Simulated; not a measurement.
# BiAs: from a guess to a relaxed structure, part 2 of 2

Where does this trial cell of BiAs go when cell and atoms are let free?

DFT PBE, scalar-relativistic, plane waves, PAW. Earlier steps stand in the parts before.

**4. Final relaxation**

The end of the coarse run is made exact in the group found at a tolerance of 0.06 Å and reduced to its primitive cell.

Contents of input.yaml:

```yaml
crystal:
  lattice:
    - [3.6968009054, 0.0, 0.0]
    - [0.0, 3.6968009054, 0.0]
    - [0.0, 0.0, 3.6968009054]
  atoms:
    - { symbol: Bi, position: [0.5, 0.5, 0.5] }
    - { symbol: As, position: [0.0, 0.0, 0.0] }
basis:
  ecutwfc: 420
kpoints:
  mp_grid: { grid: [16, 16, 16] }
hamiltonian:
  xc: pbe
scf:
  occupations: { method: gaussian, width: 0.1 }
output:
  forces: true
  stress: true
  eigenvalues: true
relax:
  adjacent_minimum: "off"
  f_tol: 0.01
  max_steps: 80
  cell: { stress_tol: 0.05 }
```

Started as:

```bash
> dft run input.yaml --threads 1 --pin off --max-ram 2048MiB --backend cpu --events-out ev --progress --plain --runs-dir out
```

What it wrote (excerpt; [...] marks lines left out):

```text
Warning: RAYON_NUM_THREADS=1 ignored (pool sized by the plan → 1); use --threads N
[...]
Pseudopotentials: kind: paw
Pseudopotential: Bi, paw, valence charge 15, recommended cutoff 420 eV (normal), Bi.paw
Pseudopotential: As, paw, valence charge 15, recommended cutoff 420 eV (normal), As.paw
Functional definition: PBE
[...]
Crystal: 2 atoms, lattice volume = 50.522 Å³
Basis set: ecut = 420 eV, 1021 PW (Γ), exchange–correlation on 50×50×50 points (8 copies of the dense FFT grid, shifted against one another)
Bands: 19, of which v1, the nominal top of the filled ones, is band 15 counted from 1 (14 counted from 0)
Symmetry: 48 space group operations
Space group: Pm-3m (ITA 221), of the structure as read, at distance tolerance 3.7e-5 Å
k-points: 165 of 4096
[...]
SCF iter   1: F=—  HF=-17252.182827 eV  |F-HF|=—  |Δ(HF+E_count)|=         —  Δρ=1.51e-3  dr2=2.43e-3  ethr=1.77e-3  ⟨swp⟩=5.6  Hψ=13839  notcnv=0
[...]
       -0.001870      -0.000000      -0.000000
       -0.000000      -0.001870      -0.000000
       -0.000000      -0.000000      -0.001870
  P = ⅓ Tr σ = -0.0019 GPa (-0.019 kbar)
--- Band table (eV; the first three rows and the last of 165) ---
  k-point 0: bands = ["-23.7752", "-23.7752", "-23.7741", "-23.7741", "-23.7741", "-11.3025", "-11.3025", "-11.2066", "-11.2066", "-11.2066", "-2.0883", "4.3066", "9.9839", "9.9839", "9.9839", "15.7565", "15.7565", "17.4254", "17.4254"]
[...]
--- Relaxed structure (3 steps of the walk, 3 accepted, 1 SCFs on fresh bases) ---
  F+E_penalty+E_count = -17252.18197126 eV   max|allowed force component| = 1.265e-29 eV/Å   (the final SCF, on the basis selected at the relaxed cell)
  cell:  # Å, volume = 50.2209 Å³
    - [3.689448036961676, -6.419766481290786e-35, 1.2839532962581572e-34]
    - [-6.419766481290786e-35, 3.689448036961676, 3.209883240645393e-35]
    - [1.2839532962581572e-34, 3.209883240645393e-35, 3.689448036961676]
  atoms:
    - { symbol: Bi, position: [0.5, 0.5, 0.5] }
    - { symbol: As, position: [1.7365734984255638e-35, 4.070094136946021e-37, -1.628037654790254e-36] }
```

Wall time 20 s (1 thread of Intel Xeon 6975P-C (Granite Rapids), shared host); peak memory 0.5 GiB.

Relaxation path:

| step | energy from step 1 (eV/cell) | largest force component (eV/Å) | pressure (GPa) | volume (Å³) |
| --- | --- | --- | --- | --- |
| 1 | 0.0000 | 0.0000 | -0.38 | 50.52 |
| 2 | -0.0004 | 0.0000 | 0.18 | 50.08 |
| 3 | -0.0004 | 0.0000 | 0.00 | 50.22 |
| 4 | -0.0004 | 0.0000 | 0.00 | 50.22 |

Step 1 is the start. Step 4 repeats the geometry before it on a plane-wave basis chosen anew for that cell, so its energy need not be comparable with the rows above.

|  | before | after | change |
| --- | --- | --- | --- |
| a (Å) | 3.697 | 3.689 | -0.2 % |
| b (Å) | 3.697 | 3.689 | -0.2 % |
| c (Å) | 3.697 | 3.689 | -0.2 % |
| volume (Å³/atom) | 25.26 | 25.11 | -0.6 % |
| shortest distance (Å) | 3.202 | 3.195 | -0.2 % |
| space group (0.01 Å) | Pm-3m | Pm-3m | same |

Forces and stress were held to the start's 48 operations: a distortion of lower symmetry was not tested.

**5. Changed: f_tol 0.005, max_displacement 0.5**

Edit input.yaml of step 4 so:

```diff
@@ -18,8 +18,9 @@
   forces: true
+  eigenvalues: true
   stress: true
-  eigenvalues: true
 relax:
   adjacent_minimum: "off"
-  f_tol: 0.01
+  f_tol: 0.005
   max_steps: 80
   cell: { stress_tol: 0.05 }
+  max_displacement: 0.5
```

Started as:

```bash
> dft run input.yaml --threads 1 --pin off --max-ram 2048MiB --backend cpu --events-out ev --progress --plain --runs-dir out
```

What it wrote (excerpt; [...] marks lines left out):

```text
Warning: RAYON_NUM_THREADS=1 ignored (pool sized by the plan → 1); use --threads N
[...]
[... 4 set-up lines as earlier in the session ...]
[...]
Crystal: 2 atoms, lattice volume = 50.522 Å³
Basis set: ecut = 420 eV, 1021 PW (Γ), exchange–correlation on 50×50×50 points (8 copies of the dense FFT grid, shifted against one another)
Bands: 19, of which v1, the nominal top of the filled ones, is band 15 counted from 1 (14 counted from 0)
[... 2 set-up lines as earlier in the session ...]
k-points: 165 of 4096
[...]
SCF iter   1: F=—  HF=-17252.182827 eV  |F-HF|=—  |Δ(HF+E_count)|=         —  Δρ=1.51e-3  dr2=2.43e-3  ethr=1.77e-3  ⟨swp⟩=5.6  Hψ=13839  notcnv=0
[...]
       -0.001870      -0.000000      -0.000000
       -0.000000      -0.001870      -0.000000
       -0.000000      -0.000000      -0.001870
  P = ⅓ Tr σ = -0.0019 GPa (-0.019 kbar)
--- Band table (eV; the first three rows and the last of 165) ---
  k-point 0: bands = ["-23.7752", "-23.7752", "-23.7741", "-23.7741", "-23.7741", "-11.3025", "-11.3025", "-11.2066", "-11.2066", "-11.2066", "-2.0883", "4.3066", "9.9839", "9.9839", "9.9839", "15.7565", "15.7565", "17.4254", "17.4254"]
[...]
--- Relaxed structure (3 steps of the walk, 3 accepted, 1 SCFs on fresh bases) ---
  F+E_penalty+E_count = -17252.18197126 eV   max|allowed force component| = 1.265e-29 eV/Å   (the final SCF, on the basis selected at the relaxed cell)
  cell:  # Å, volume = 50.2209 Å³
    - [3.689448036961676, -6.419766481290786e-35, 1.2839532962581572e-34]
    - [-6.419766481290786e-35, 3.689448036961676, 3.209883240645393e-35]
    - [1.2839532962581572e-34, 3.209883240645393e-35, 3.689448036961676]
  atoms:
    - { symbol: Bi, position: [0.5, 0.5, 0.5] }
    - { symbol: As, position: [1.7365734984255638e-35, 4.070094136946021e-37, -1.628037654790254e-36] }
```

It took 20 s on 1 thread of Intel Xeon 6975P-C (Granite Rapids), shared host; peak memory 0.5 GiB.

```tsv
run	ending	energy change	pressure (GPa)	gap (eV)	force (eV/Å)	cycles	time
step 4	converged	0	0.0	0.00	0.00	-	20 s
variant	converged	0.0 meV/atom	0.0	0.00	0.00	-	20 s
```

Energy and cycle count are those of the reference, so the change (convergence setting and walk settings) left the result and the number of cycles as they were.

**6. Summary of results**

This closing draws on all 2 parts. Changes of volume or cell count from the first structure of part 1.

| quantity | value |
| --- | --- |
| symmetry at the end (tolerance 0.05 Å) | space group Pm-3m (No. 221) |
| conventional cell | a = 3.689 Å, b = 3.689 Å, c = 3.689 Å, α = 90.00°, β = 90.00°, γ = 90.00° |
| volume | 25.11 Å³/atom |
| energy over the elements | +0.25 eV/atom |
| gap on the mesh | none (metal) |

The space group Pm-3m (No. 221) is kept, and the volume per atom grows by 7.0 % from the first guess. The formation energy is positive, so the separate elements lie lower. No finished test with a distortion of lower symmetry is shown, so the end may be a saddle point. The runs treat Bi without spin-orbit coupling.
